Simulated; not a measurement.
# CdSeS4: one candidate of a structure search, part 2 of 4

Aim: relax a trial structure of CdSeS4 and see where it ends.

DFT PBE, scalar-relativistic, plane waves, PAW. Earlier steps stand in the parts before.

### 3 Rough relaxation on the coarse mesh

Contents of input.yaml:

```yaml
crystal:
  lattice:
    - [5.95608859, 0.0, 0.0]
    - [-2.9780443, 5.15812403, 0.0]
    - [0.0, 0.0, 4.69195126]
  atoms:
    - { symbol: Cd, position: [0.33333333, 0.66666667, 0.0] }
    - { symbol: Se, position: [0.0, 0.0, 0.0] }
    - { symbol: S, position: [0.66666667, 0.33333333, 0.0] }
    - { symbol: S, position: [0.00453452, 0.50226726, 0.5] }
    - { symbol: S, position: [0.49773274, 0.50226726, 0.5] }
    - { symbol: S, position: [0.49773274, 0.99546548, 0.5] }
basis:
  ecutwfc: 420
kpoints:
  mp_grid: { grid: [3, 3, 4] }
hamiltonian:
  xc: pbe
scf:
  occupations: { method: gaussian, width: 0.1 }
  lower_state_search: "off"
output:
  forces: true
  stress: true
  eigenvalues: true
relax:
  adjacent_minimum: "off"
  f_tol: 0.04
  max_steps: 70
  cell: { stress_tol: 0.4 }
```

Started as:

```
$ dft run input.yaml --threads 1 --pin off --max-ram 2560MiB --backend cpu --events-out ev --progress --plain --runs-dir out
```

Log:

```text
Warning: RAYON_NUM_THREADS=1 ignored (pool sized by the plan → 1); use --threads N
Engine: dft, aarch64-unknown-linux-gnu
Pseudopotentials: kind: paw
Pseudopotential: Cd, paw, valence charge 20, recommended cutoff 420 eV (normal), Cd.paw
Pseudopotential: Se, paw, valence charge 16, recommended cutoff 420 eV (normal), Se.paw
Pseudopotential: S, paw, valence charge 6, recommended cutoff 420 eV (normal), S.paw
Functional definition: PBE
  parameter kappa = 0.804
  parameter beta = 0.06672455060314922
  exchange = pbe_x(kappa = kappa, mu = beta*pi^2/3)
  correlation = pbe_c(beta = beta)
Crystal: 6 atoms, lattice volume = 144.147 Å³
Basis set: ecut = 420 eV, 2823 PW (Γ), exchange–correlation on 80×80×64 points (8 copies of the dense FFT grid, shifted against one another)
Bands: 36, of which v1, the nominal top of the filled ones, is band 30 counted from 1 (29 counted from 0)
Symmetry: 12 space group operations
Space group: P-6m2 (ITA 187), of the structure as read, at distance tolerance 5.2e-5 Å
k-points: 9 of 36 (time reversal used)
Non-local potential: Cd, projectors of the file, l = 0: 3, l = 1: 2, l = 2: 2, l = 3: 1
Non-local potential: Se, projectors of the file, l = 0: 2, l = 1: 2, l = 2: 3, l = 3: 1
Non-local potential: S, projectors of the file, l = 0: 2, l = 1: 2, l = 2: 2
PAW form: soft (Blöchl's): semilocal exchange-correlation on the pseudo side does not see the compensation charge
PAW one-centre angular grid: Cd, 590 points (default); XC on 64 Gauss nodes
PAW one-centre angular grid: Se, 590 points (default); XC on 64 Gauss nodes
PAW one-centre angular grid: S, 110 points (default); XC on 64 Gauss nodes
Initial density: superposition of atomic densities (neutral atoms: chi_scale 0, normalization atom), corrected by the library's trained network
Initial wavefunctions: pseudopotential atomic-orbital guess
Functional: x = pbe(κ = 0.804, μ = 0.2195149727645171), c = pbe(β = 0.06672455060314922)
SCF iter   1: F=—  HF=-17325.978815 eV  |F-HF|=—  |Δ(HF+E_count)|=         —  Δρ=9.22e-3  dr2=3.15e-1  ethr=1.77e-3  ⟨swp⟩=6.9  Hψ=1273  notcnv=0
preconditioner: auto → LDOS  [metal: Δε(μ)=0.037 eV  Ē_g=7.654 eV  σ=0.100 eV  W_gap=0.21  n_scr=26 (ndim 8)  ℏωp=20.0 eV  f_vac=0.015  D(μ)=9.00/eV (n_scr^D=82)  β→1.0]
SCF iter   2: F=—  HF=-17325.947659 eV  |F-HF|=—  |Δ(HF+E_count)|=   3.12e-2  Δρ=6.03e-3  dr2=5.57e-2  ethr=5.25e-4  ⟨swp⟩=2.0  Hψ=427  notcnv=0  defer=5
SCF iter   3: F=—  HF=-17325.941218 eV  |F-HF|=—  |Δ(HF+E_count)|=   6.44e-3  Δρ=2.80e-3  dr2=3.84e-2  ethr=9.29e-5  ⟨swp⟩=2.0  Hψ=480  notcnv=0  defer=5
SCF iter   4: F=—  HF=-17325.938751 eV  |F-HF|=—  |Δ(HF+E_count)|=   2.47e-3  Δρ=1.35e-3  dr2=7.14e-3  ethr=6.41e-5  ⟨swp⟩=1.0  Hψ=319  notcnv=0  defer=5
SCF iter   5: F=—  HF=-17325.938050 eV  |F-HF|=—  |Δ(HF+E_count)|=   7.02e-4  Δρ=2.64e-4  dr2=2.99e-4  ethr=1.19e-5  ⟨swp⟩=1.0  Hψ=319  notcnv=0  defer=5
SCF iter   6: F=—  HF=-17325.938041 eV  |F-HF|=—  |Δ(HF+E_count)|=   9.22e-6  Δρ=8.28e-5  dr2=2.30e-5  ethr=4.98e-7  ⟨swp⟩=1.0  Hψ=319  notcnv=0  defer=5
SCF iter   7: F=—  HF=-17325.938132 eV  |F-HF|=—  |Δ(HF+E_count)|=   9.17e-5  Δρ=2.83e-5  dr2=3.06e-6  ethr=3.83e-8  ⟨swp⟩=1.9  Hψ=344  notcnv=0  defer=5
SCF iter   8: F=—  HF=-17325.938132 eV  |F-HF|=—  |Δ(HF+E_count)|=   4.13e-8  Δρ=7.57e-6  dr2=1.90e-7  ethr=5.10e-9  ⟨swp⟩=2.1  Hψ=411  notcnv=0  defer=5
SCF iter   9: F=-17325.938132 eV  HF=-17325.938132 eV  |F-HF|=2.02e-8  |Δ(HF+E_count)|=   1.71e-8  Δρ=2.83e-6  dr2=2.53e-8  ethr=1.67e-10  ⟨swp⟩=6.6  Hψ=1088  notcnv=0
SCF 1 converged in 9 iterations: F = -17325.938132 eV  dr2 = 2.53e-8
relax step   1: F+E_penalty+E_count = -17325.93813232 eV  Δ(F+E_penalty+E_count) = +0.000e0 eV  max|allowed force component| = 3.928e-1 eV/Å  Δτ_max = 0.0000 Å  P = -7.581 GPa  Ω = 144.147 Å³  (9 SCF iters, dr2 threshold 1.00e-7 eV, accepted)
Crystal: 6 atoms, lattice volume = 124.599 Å³
Basis set: ecut = 420 eV, 2427 PW (Γ), exchange–correlation on 80×80×64 points (8 copies of the dense FFT grid, shifted against one another)
Initial density: handed on by an earlier stage of this run
Initial wavefunctions: those handed on with the density
iter 1 solved again at ethr=3.93e-4 eV; its pass at ethr=3.10e-3 eV (dr2=2.36e-1 eV) is discarded
SCF iter   1: F=—  HF=-17326.768467 eV  |F-HF|=—  |Δ(HF+E_count)|=         —  Δρ=7.71e-3  dr2=2.31e-1  ethr=3.93e-4  ⟨swp⟩=1.0  Hψ=1538  notcnv=0
preconditioner: auto → Kerker (q_TF=auto, 2.415 Å⁻¹)  [metal: Δε(μ)=0.055 eV  Ē_g=8.343 eV  σ=0.100 eV  W_gap=0.29  n_scr=26 (ndim 8)  ℏωp=21.6 eV  f_vac=0.006  D(μ)=4.39/eV (n_scr^D=26)]
SCF iter   2: F=—  HF=-17326.742391 eV  |F-HF|=—  |Δ(HF+E_count)|=   2.61e-2  Δρ=4.26e-3  dr2=7.87e-2  ethr=3.85e-4  ⟨swp⟩=1.0  Hψ=324  notcnv=0
SCF iter   3: F=—  HF=-17326.728689 eV  |F-HF|=—  |Δ(HF+E_count)|=   1.37e-2  Δρ=9.77e-4  dr2=3.82e-3  ethr=1.31e-4  ⟨swp⟩=1.4  Hψ=346  notcnv=0  defer=1
SCF iter   4: F=—  HF=-17326.727951 eV  |F-HF|=—  |Δ(HF+E_count)|=   7.38e-4  Δρ=4.25e-4  dr2=2.74e-4  ethr=6.37e-6  ⟨swp⟩=2.0  Hψ=468  notcnv=0  defer=1
SCF iter   5: F=—  HF=-17326.728103 eV  |F-HF|=—  |Δ(HF+E_count)|=   1.52e-4  Δρ=1.04e-4  dr2=2.33e-5  ethr=4.57e-7  ⟨swp⟩=2.0  Hψ=546  notcnv=0  defer=1
SCF iter   6: F=—  HF=-17326.728103 eV  |F-HF|=—  |Δ(HF+E_count)|=   5.66e-8  Δρ=2.49e-5  dr2=1.91e-6  ethr=3.88e-8  ⟨swp⟩=2.6  Hψ=499  notcnv=0  defer=1
SCF iter   7: F=-17326.728103 eV  HF=-17326.728103 eV  |F-HF|=1.54e-7  |Δ(HF+E_count)|=   1.58e-7  Δρ=9.48e-6  dr2=2.11e-7  ethr=1.00e-9  ⟨swp⟩=7.0  Hψ=1297  notcnv=0
SCF 2 converged in 7 iterations: F = -17326.728103 eV  dr2 = 2.11e-7
relax step   2: F+E_penalty+E_count = -17326.72810257 eV  Δ(F+E_penalty+E_count) = -7.900e-1 eV  max|allowed force component| = 5.028e-1 eV/Å  Δτ_max = 0.0569 Å  P = -3.203 GPa  Ω = 124.599 Å³  energy of the carried Pulay correction = +1.904e-3 eV  (7 SCF iters, dr2 threshold 6.00e-7 eV, accepted)
Crystal: 6 atoms, lattice volume = 112.247 Å³
Basis set: ecut = 420 eV, 2205 PW (Γ), exchange–correlation on 80×80×64 points (8 copies of the dense FFT grid, shifted against one another)
iter 1 solved again at ethr=1.72e-3 eV; its pass at ethr=3.10e-3 eV (dr2=1.03e0 eV) is discarded
SCF iter   1: F=—  HF=-17326.894016 eV  |F-HF|=—  |Δ(HF+E_count)|=         —  Δρ=2.01e-2  dr2=1.02e0  ethr=1.72e-3  ⟨swp⟩=1.0  Hψ=1591  notcnv=0
preconditioner: auto → Resta (q_TF=auto, 2.458 Å⁻¹)  ε∞=7.3  [insulator: Δε(μ)=0.131 eV  Ē_g=9.044 eV  σ=0.100 eV  W_gap=0.65  n_scr=26 (ndim 8)  ℏωp=22.7 eV  f_vac=0.001  D(μ)=4.03/eV (n_scr^D=26)  ε∞_Penn≈7.3]
SCF iter   2: F=—  HF=-17326.775744 eV  |F-HF|=—  |Δ(HF+E_count)|=   1.18e-1  Δρ=8.72e-3  dr2=2.06e-1  ethr=1.70e-3  ⟨swp⟩=1.0  Hψ=324  notcnv=0
preconditioner: auto → Kerker (q_TF=auto, 2.458 Å⁻¹)  [metal: Δε(μ)=0.049 eV  Ē_g=8.980 eV  σ=0.100 eV  W_gap=0.26  n_scr=26 (ndim 8)  ℏωp=22.7 eV  f_vac=0.001  D(μ)=7.00/eV (n_scr^D=70)]
SCF iter   3: F=—  HF=-17326.751424 eV  |F-HF|=—  |Δ(HF+E_count)|=   2.43e-2  Δρ=2.71e-3  dr2=1.07e-2  ethr=3.43e-4  ⟨swp⟩=1.1  Hψ=349  notcnv=0
SCF iter   4: F=—  HF=-17326.750772 eV  |F-HF|=—  |Δ(HF+E_count)|=   6.52e-4  Δρ=1.07e-3  dr2=2.27e-3  ethr=1.78e-5  ⟨swp⟩=2.1  Hψ=484  notcnv=0
SCF iter   5: F=—  HF=-17326.750487 eV  |F-HF|=—  |Δ(HF+E_count)|=   2.85e-4  Δρ=4.80e-4  dr2=5.57e-4  ethr=3.78e-6  ⟨swp⟩=2.1  Hψ=390  notcnv=0
SCF iter   6: F=—  HF=-17326.750504 eV  |F-HF|=—  |Δ(HF+E_count)|=   1.73e-5  Δρ=9.55e-5  dr2=2.51e-5  ethr=9.28e-7  ⟨swp⟩=1.2  Hψ=319  notcnv=0
SCF iter   7: F=—  HF=-17326.750501 eV  |F-HF|=—  |Δ(HF+E_count)|=   2.60e-6  Δρ=4.04e-5  dr2=3.60e-6  ethr=4.18e-8  ⟨swp⟩=2.0  Hψ=545  notcnv=0
SCF iter   8: F=-17326.750501 eV  HF=-17326.750501 eV  |F-HF|=1.27e-7  |Δ(HF+E_count)|=   9.86e-8  Δρ=1.31e-5  dr2=2.80e-7  ethr=1.00e-9  ⟨swp⟩=7.7  Hψ=1230  notcnv=0
SCF 3 converged in 8 iterations: F = -17326.750501 eV  dr2 = 2.80e-7
relax step   3: F+E_penalty+E_count = -17326.75050104 eV  Δ(F+E_penalty+E_count) = -2.240e-2 eV  max|allowed force component| = 4.015e-1 eV/Å  Δτ_max = 0.1950 Å  P = +4.885 GPa  Ω = 112.247 Å³  energy of the carried Pulay correction = +3.258e-3 eV  (8 SCF iters, dr2 threshold 6.00e-7 eV, accepted)
[... from here on, the SCF cycles and remarks between the steps are left out ...]
relax step   4: F+E_penalty+E_count = -17326.88816703 eV  Δ(F+E_penalty+E_count) = -1.377e-1 eV  max|allowed force component| = 1.457e-1 eV/Å  Δτ_max = 0.0879 Å  P = -0.242 GPa  Ω = 118.636 Å³  energy of the carried Pulay correction = +2.542e-3 eV  (8 SCF iters, dr2 threshold 6.00e-7 eV, accepted)
relax step   5: F+E_penalty+E_count = -17326.89953243 eV  Δ(F+E_penalty+E_count) = -1.137e-2 eV  max|allowed force component| = 1.308e-1 eV/Å  Δτ_max = 0.0336 Å  P = +0.099 GPa  Ω = 118.687 Å³  energy of the carried Pulay correction = +2.536e-3 eV  (7 SCF iters, dr2 threshold 6.00e-7 eV, accepted)
relax step   6: F+E_penalty+E_count = -17326.79659942 eV  Δ(F+E_penalty+E_count) = +1.029e-1 eV  max|allowed force component| = 1.469e0 eV/Å  Δτ_max = 0.1963 Å  P = +4.299 GPa  Ω = 119.232 Å³  energy of the carried Pulay correction = +2.477e-3 eV  (8 SCF iters, dr2 threshold 6.00e-7 eV, rejected (line search))
relax step   7: F+E_penalty+E_count = -17326.98220896 eV  Δ(F+E_penalty+E_count) = -8.268e-2 eV  max|allowed force component| = 2.650e-1 eV/Å  Δτ_max = 0.0583 Å  P = +0.272 GPa  Ω = 119.688 Å³  energy of the carried Pulay correction = +2.427e-3 eV  (11 SCF iters, accepted)
relax step   8: F+E_penalty+E_count = -17327.07109572 eV  Δ(F+E_penalty+E_count) = -8.889e-2 eV  max|allowed force component| = 2.082e-1 eV/Å  Δτ_max = 0.0560 Å  P = +1.065 GPa  Ω = 120.097 Å³  energy of the carried Pulay correction = +2.383e-3 eV  (8 SCF iters, dr2 threshold 6.00e-7 eV, accepted)
relax step   9: F+E_penalty+E_count = -17327.11953402 eV  Δ(F+E_penalty+E_count) = -4.844e-2 eV  max|allowed force component| = 5.264e-1 eV/Å  Δτ_max = 0.0093 Å  P = +1.456 GPa  Ω = 120.090 Å³  energy of the carried Pulay correction = +2.384e-3 eV  (7 SCF iters, dr2 threshold 6.00e-7 eV, accepted)
relax step  10: F+E_penalty+E_count = -17327.16289717 eV  Δ(F+E_penalty+E_count) = -4.336e-2 eV  max|allowed force component| = 1.772e-2 eV/Å  Δτ_max = 0.0397 Å  P = -0.320 GPa  Ω = 121.949 Å³  energy of the carried Pulay correction = +2.184e-3 eV  (7 SCF iters, dr2 threshold 6.00e-7 eV, accepted)
relax step  11: F+E_penalty+E_count = -17327.16603369 eV  Δ(F+E_penalty+E_count) = -3.137e-3 eV  max|allowed force component| = 9.731e-3 eV/Å  Δτ_max = 0.0095 Å  P = -0.013 GPa  Ω = 121.034 Å³  energy of the carried Pulay correction = +2.282e-3 eV  (6 SCF iters, dr2 threshold 6.00e-7 eV, accepted)
Basis set: ecut = 420 eV, 2327 PW (Γ), exchange–correlation on 72×72×72 points (8 copies of the dense FFT grid, shifted against one another)
Initial wavefunctions: pseudopotential atomic-orbital guess (no wavefunctions were taken with the density)
iter 1 solved again at ethr=5.36e-7 eV; its pass at ethr=3.10e-3 eV (dr2=3.21e-4 eV) is discarded
SCF iter   1: F=—  HF=-17327.162966 eV  |F-HF|=—  |Δ(HF+E_count)|=         —  Δρ=2.79e-4  dr2=7.95e-6  ethr=5.36e-7  ⟨swp⟩=3.0  Hψ=2073  notcnv=0
preconditioner: auto → Resta (q_TF=auto, 2.427 Å⁻¹)  ε∞=7.4  [insulator: Δε(μ)=0.109 eV  Ē_g=8.672 eV  σ=0.100 eV  W_gap=0.51  n_scr=26 (ndim 8)  ℏωp=21.9 eV  f_vac=0.009  D(μ)=6.32/eV (n_scr^D=70)  ε∞_Penn≈7.4]
SCF iter   2: F=—  HF=-17327.163891 eV  |F-HF|=—  |Δ(HF+E_count)|=   9.25e-4  Δρ=1.39e-4  dr2=2.21e-6  ethr=1.32e-8  ⟨swp⟩=2.0  Hψ=590  notcnv=0
SCF iter   3: F=—  HF=-17327.164174 eV  |F-HF|=—  |Δ(HF+E_count)|=   2.83e-4  Δρ=3.04e-5  dr2=1.35e-7  ethr=3.69e-9  ⟨swp⟩=2.0  Hψ=462  notcnv=0
iter 4 did not close the SCF: its close was put off for the readings that it lacked (scf_convergence_deferred on its scf_iter line)
SCF iter   4: F=-17327.164184 eV  HF=-17327.164184 eV  |F-HF|=1.28e-8  |Δ(HF+E_count)|=   1.05e-5  Δρ=2.31e-6  dr2=2.84e-9  ethr=2.25e-10  ⟨swp⟩=2.1  Hψ=518  notcnv=0
iter 5 did not close the SCF: its close was put off for the readings that it lacked (scf_convergence_deferred on its scf_iter line)
SCF iter   5: F=-17327.164184 eV  HF=-17327.164184 eV  |F-HF|=4.26e-10  |Δ(HF+E_count)|=   1.38e-8  Δρ=4.37e-7  dr2=3.09e-10  ethr=4.73e-12  ⟨swp⟩=2.0  Hψ=579  notcnv=0
SCF iter   6: F=-17327.164184 eV  HF=-17327.164184 eV  |F-HF|=3.64e-11  |Δ(HF+E_count)|=  1.35e-10  Δρ=1.24e-7  dr2=2.30e-11  ethr=1.00e-12  ⟨swp⟩=1.7  Hψ=933  notcnv=0
SCF 12 converged in 6 iterations: F = -17327.164184 eV  dr2 = 2.30e-11
relax step  12: F+E_penalty+E_count = -17327.16418440 eV  Δ(F+E_penalty+E_count) = +1.849e-3 eV  max|allowed force component| = 9.628e-3 eV/Å  Δτ_max = 0.0000 Å  P = -0.018 GPa  Ω = 121.034 Å³  stress off target by 9.20e-2 GPa  SCF on the basis re-selected at this cell (its energy is not comparable with the rows above)  (6 SCF iters)
basis re-selected at this cell: Δ(F+E_penalty+E_count) = +1.849e-3 eV, ΔP = -0.005 GPa vs the last step (what re-selecting the basis moved, of the pressure what is left beyond the Pulay correction that the steps carried, after the strain that the cell walked since its last selection, with what the two solves' SCF thresholds leave and, on support functions, any second-order correction that the steps lacked; it is no measure of the basis error at this ecutwfc). The dense FFT grid was sized anew with the basis: this SCF ran on 36×36×36 points, the steps before it on 40×40×32, so part of this shift can come from that change (see relax.cell in the input reference). This SCF's stress stands 9.20e-2 GPa from its target on what of the cell is left free (relax.cell.stress_tol is 4.00e-1 GPa) and its largest allowed force component is 9.63e-3 eV/Å (relax.f_tol is 4.00e-2 eV/Å): within both
SCF converged after 6 iterations
Free energy (F): -17327.164184 eV
Harris-Foulkes:  -17327.164184 eV  (|F-HF|=3.64e-11)
Internal energy: -17327.132579 eV  (E = F + TS)
E sigma→0 (E₀):  -17327.148382 eV
Entropy (-TS):   -0.031605 eV (-5.268 meV/atom)
Fermi energy:    8.435370 eV
--- Per-component energies (eV) ---
  E_band       = -832.862974
  E_kinetic    = 1039.871785
  E_local      = -6814.820171  (includes V_loc(G=0)·N_el)
  E_nonlocal   = -443.535762
  E_hartree    = 3195.639239
  E_xc         = -663.136367
  E_vxc        = -661.476433  (∫ρ·V_xc dr)
  E_paw        = -8396.902891  (= ΣΔE_a)
  E_vpaw       = -344.180339  (= ΣTr[D̂ρ^β])
  E_aug_tail   = -0.000557  (compensation charges beyond the density's cutoff)
  E_ewald      = -5244.247856
  E_smearing   = -0.031605  (= −TS)
  E_closure    = -0.000000  (closes the sum)
  Σ components = -17327.164184   (vs F -17327.164184, Δ=0.00e0)
--- Forces (eV/Å), atoms counted from 1 ---
  atom   1  Cd    -0.00000000     0.00000000     0.00000000
  atom   2  Se    -0.00000000     0.00000000     0.00000000
  atom   3  S      0.00000000    -0.00000000     0.00000000
  atom   4  S     -0.00833773    -0.00481379     0.00000000
  atom   5  S      0.00833773    -0.00481379     0.00000000
  atom   6  S     -0.00000000     0.00962758    -0.00000000
  max |Σ_I F_I| component: 2.55e-16 eV/Å
--- Stress (GPa, compression-positive) ---
       -0.073554      -0.000000      -0.000000
       -0.000000      -0.073554      -0.000000
       -0.000000      -0.000000       0.091989
  P = ⅓ Tr σ = -0.0184 GPa (-0.184 kbar)
--- Band table (eV; the first three rows and the last of 9) ---
  k-point 0: bands = ["-93.8454", "-54.9404", "-54.9069", "-54.9069", "-38.8540", "-38.8540", "-38.7310", "-38.7310", "-38.6899", "-8.3804", "-4.1875", "-3.3898", "-3.3898", "-2.8033", "-0.1539", "0.1527", "0.1527", "0.1537", "0.1537", "1.3592", "1.4215", "3.2644", "3.2644", "5.8036", "5.8036", "6.6830", "6.6830", "7.5214", "7.5214", "7.5753", "8.7490", "9.1519", "10.2260", "11.3085", "11.3085", "12.9176"]
  k-point 1: bands = ["-93.8454", "-54.9404", "-54.9069", "-54.9069", "-38.8540", "-38.8540", "-38.7310", "-38.7310", "-38.6899", "-8.2252", "-4.6893", "-3.3726", "-3.3726", "-2.8414", "-0.0869", "0.0878", "0.0878", "0.2456", "0.2456", "1.1317", "2.7244", "3.4482", "3.4482", "4.7739", "4.7739", "6.6822", "6.6822", "6.9293", "7.6521", "8.5259", "8.5259", "9.7955", "10.2366", "11.2832", "11.2832", "12.8067"]
  k-point 2: bands = ["-93.8454", "-54.9404", "-54.9069", "-54.9069", "-38.8540", "-38.8540", "-38.7310", "-38.7310", "-38.6899", "-8.0364", "-5.1825", "-3.3555", "-3.3555", "-2.8411", "0.0910", "0.0910", "0.1934", "0.2721", "0.2721", "0.7664", "3.6744", "3.6744", "4.2166", "4.2166", "4.3450", "6.2832", "6.3149", "6.3149", "7.5021", "8.1618", "9.4769", "9.4769", "10.2474", "11.2302", "11.2302", "13.7759"]
  k-point 8: bands = ["-93.8454", "-54.9404", "-54.9069", "-54.9069", "-38.8540", "-38.8540", "-38.7310", "-38.7310", "-38.6899", "-7.7508", "-4.7212", "-4.4088", "-3.5762", "-3.5220", "0.1316", "0.1407", "0.2660", "0.2824", "0.3300", "2.1309", "3.4065", "3.7313", "4.1958", "4.4523", "5.0720", "6.6754", "6.9989", "7.5633", "7.6760", "8.3176", "8.5357", "8.5449", "8.9445", "9.6011", "10.8896", "14.3520"]
--- Relaxed structure (11 steps of the walk, 10 accepted, 1 SCFs on fresh bases) ---
  F+E_penalty+E_count = -17327.16418440 eV   max|allowed force component| = 9.628e-3 eV/Å   (the final SCF, on the basis selected at the relaxed cell)
  cell:  # Å, volume = 121.0338 Å³
    - [5.347022611392987, 2.5915537752139604e-9, 1.4585060494044542e-34]
    - [-2.6735113079408452, 4.630657414780357, -1.992356316284148e-34]
    - [1.1489485412390171e-34, 3.4468456237170515e-34, 4.888233908526731]
  atoms:
    - { symbol: Cd, position: [0.33333333333333337, 0.6666666666666667, 0.0] }
    - { symbol: Se, position: [8.100157248790655e-19, 2.2420599214186363e-19, 2.3182538441796384e-69] }
    - { symbol: S, position: [0.6666666666666667, 0.3333333333333334, 0.0] }
    - { symbol: S, position: [-0.04819805493386084, 0.47590097253306973, 0.5000000000000001] }
    - { symbol: S, position: [0.5240990274669305, 0.47590097253306973, 0.5000000000000001] }
    - { symbol: S, position: [0.5240990274669307, 1.0481980549338614, 0.5000000000000001] }
```

Wall time 53 s (1 thread of Arm Neoverse V2, shared host); peak memory 0.37 GiB.

The steps of the relaxation:

```
step  energy from step 1 (eV/cell)  largest force component (eV/Å)  pressure (GPa)  volume (Å³)
   1                        0.0000                          0.3928           -7.58       144.15
   2                       -0.7900                          0.5028           -3.20       124.60
   3                       -0.8124                          0.4015            4.88       112.25
   4                       -0.9500                          0.1457           -0.24       118.64
   5                       -0.9614                          0.1308            0.10       118.69
   6                       -0.8585                          1.4689            4.30       119.23
   7                       -1.0441                          0.2650            0.27       119.69
   8                       -1.1330                          0.2082            1.06       120.10
   9                       -1.1814                          0.5264            1.46       120.09
  10                       -1.2248                          0.0177           -0.32       121.95
  11                       -1.2279                          0.0097           -0.01       121.03
  12                       -1.2261                          0.0096           -0.02       121.03
```

Step 1 is the start. Step 12 repeats the geometry before it on a plane-wave basis chosen anew for that cell, so its energy need not be comparable with the rows above. Step 6 was tried and not accepted.

|  | before | after | change |
| --- | --- | --- | --- |
| a (Å) | 5.956 | 5.347 | -10.2 % |
| b (Å) | 5.956 | 5.347 | -10.2 % |
| c (Å) | 4.692 | 4.888 | +4.2 % |
| volume (Å³/atom) | 24.02 | 20.17 | -16.0 % |
| shortest distance (Å) | 2.895 | 2.287 | -21.0 % |
| space group (0.01 Å) | P-6m2 | P-6m2 | same |

Forces and stress were held to the start's 12 operations: a distortion of lower symmetry was not tested.

### 4 Another rough relaxation

The end of the coarse run is made exact in the group found at a tolerance of 0.06 Å and reduced to its primitive cell.

Contents of input.yaml:

```yaml
crystal:
  lattice:
    - [5.3470226114, 0.0, 0.0]
    - [-2.6735113057, 4.6306574161, 0.0]
    - [0.0, 0.0, 4.8882339085]
  atoms:
    - { symbol: Cd, position: [0.3333333333, 0.6666666667, 0.0] }
    - { symbol: Se, position: [0.0, 0.0, 0.0] }
    - { symbol: S, position: [0.6666666667, 0.3333333333, 0.0] }
    - { symbol: S, position: [0.9518019451, 0.4759009725, 0.5] }
    - { symbol: S, position: [0.5240990275, 0.4759009725, 0.5] }
    - { symbol: S, position: [0.5240990275, 0.0481980549, 0.5] }
basis:
  ecutwfc: 420
kpoints:
  mp_grid: { grid: [6, 6, 4] }
hamiltonian:
  xc: pbe
scf:
  occupations: { method: gaussian, width: 0.1 }
  lower_state_search: "off"
output:
  forces: true
  stress: true
  eigenvalues: true
relax:
  adjacent_minimum: "off"
  f_tol: 0.04
  max_steps: 70
  cell: { stress_tol: 0.4 }
```

Started as:

```
$ dft run input.yaml --threads 1 --pin off --max-ram 2560MiB --backend cpu --events-out ev --progress --plain --runs-dir out
```

Log, shortened:

```text
[...]
relax step  14: F+E_penalty+E_count = -17328.88240892 eV  Δ(F+E_penalty+E_count) = -6.868e-3 eV  max|allowed force component| = 3.866e-2 eV/Å  Δτ_max = 0.0000 Å  P = +0.212 GPa  Ω = 143.430 Å³  stress off target by 3.59e-1 GPa  SCF on the basis re-selected at this cell (its energy is not [...]
SCF converged after 7 iterations
Free energy (F): -17328.882409 eV
[...]
E sigma→0 (E₀):  -17328.863235 eV
[...]
  atoms:
    - { symbol: Cd, position: [0.33333333333333337, 0.6666666666666667, 0.0] }
    - { symbol: Se, position: [5.734302896371399e-18, -1.3216062919311283e-17, 0.0] }
    - { symbol: S, position: [0.6666666666666667, 0.3333333333333333, 0.0] }
    - { symbol: S, position: [0.9923250553651408, 0.4961625276825704, 0.4999999999999999] }
    - { symbol: S, position: [0.5038374723174298, 0.4961625276825704, 0.4999999999999999] }
    - { symbol: S, position: [0.5038374723174298, 0.0076749446348592975, 0.4999999999999999] }
```

Wall time 2.2 min (1 thread of Arm Neoverse V2, shared host); peak memory 0.43 GiB.

[end of part 2 of 4]
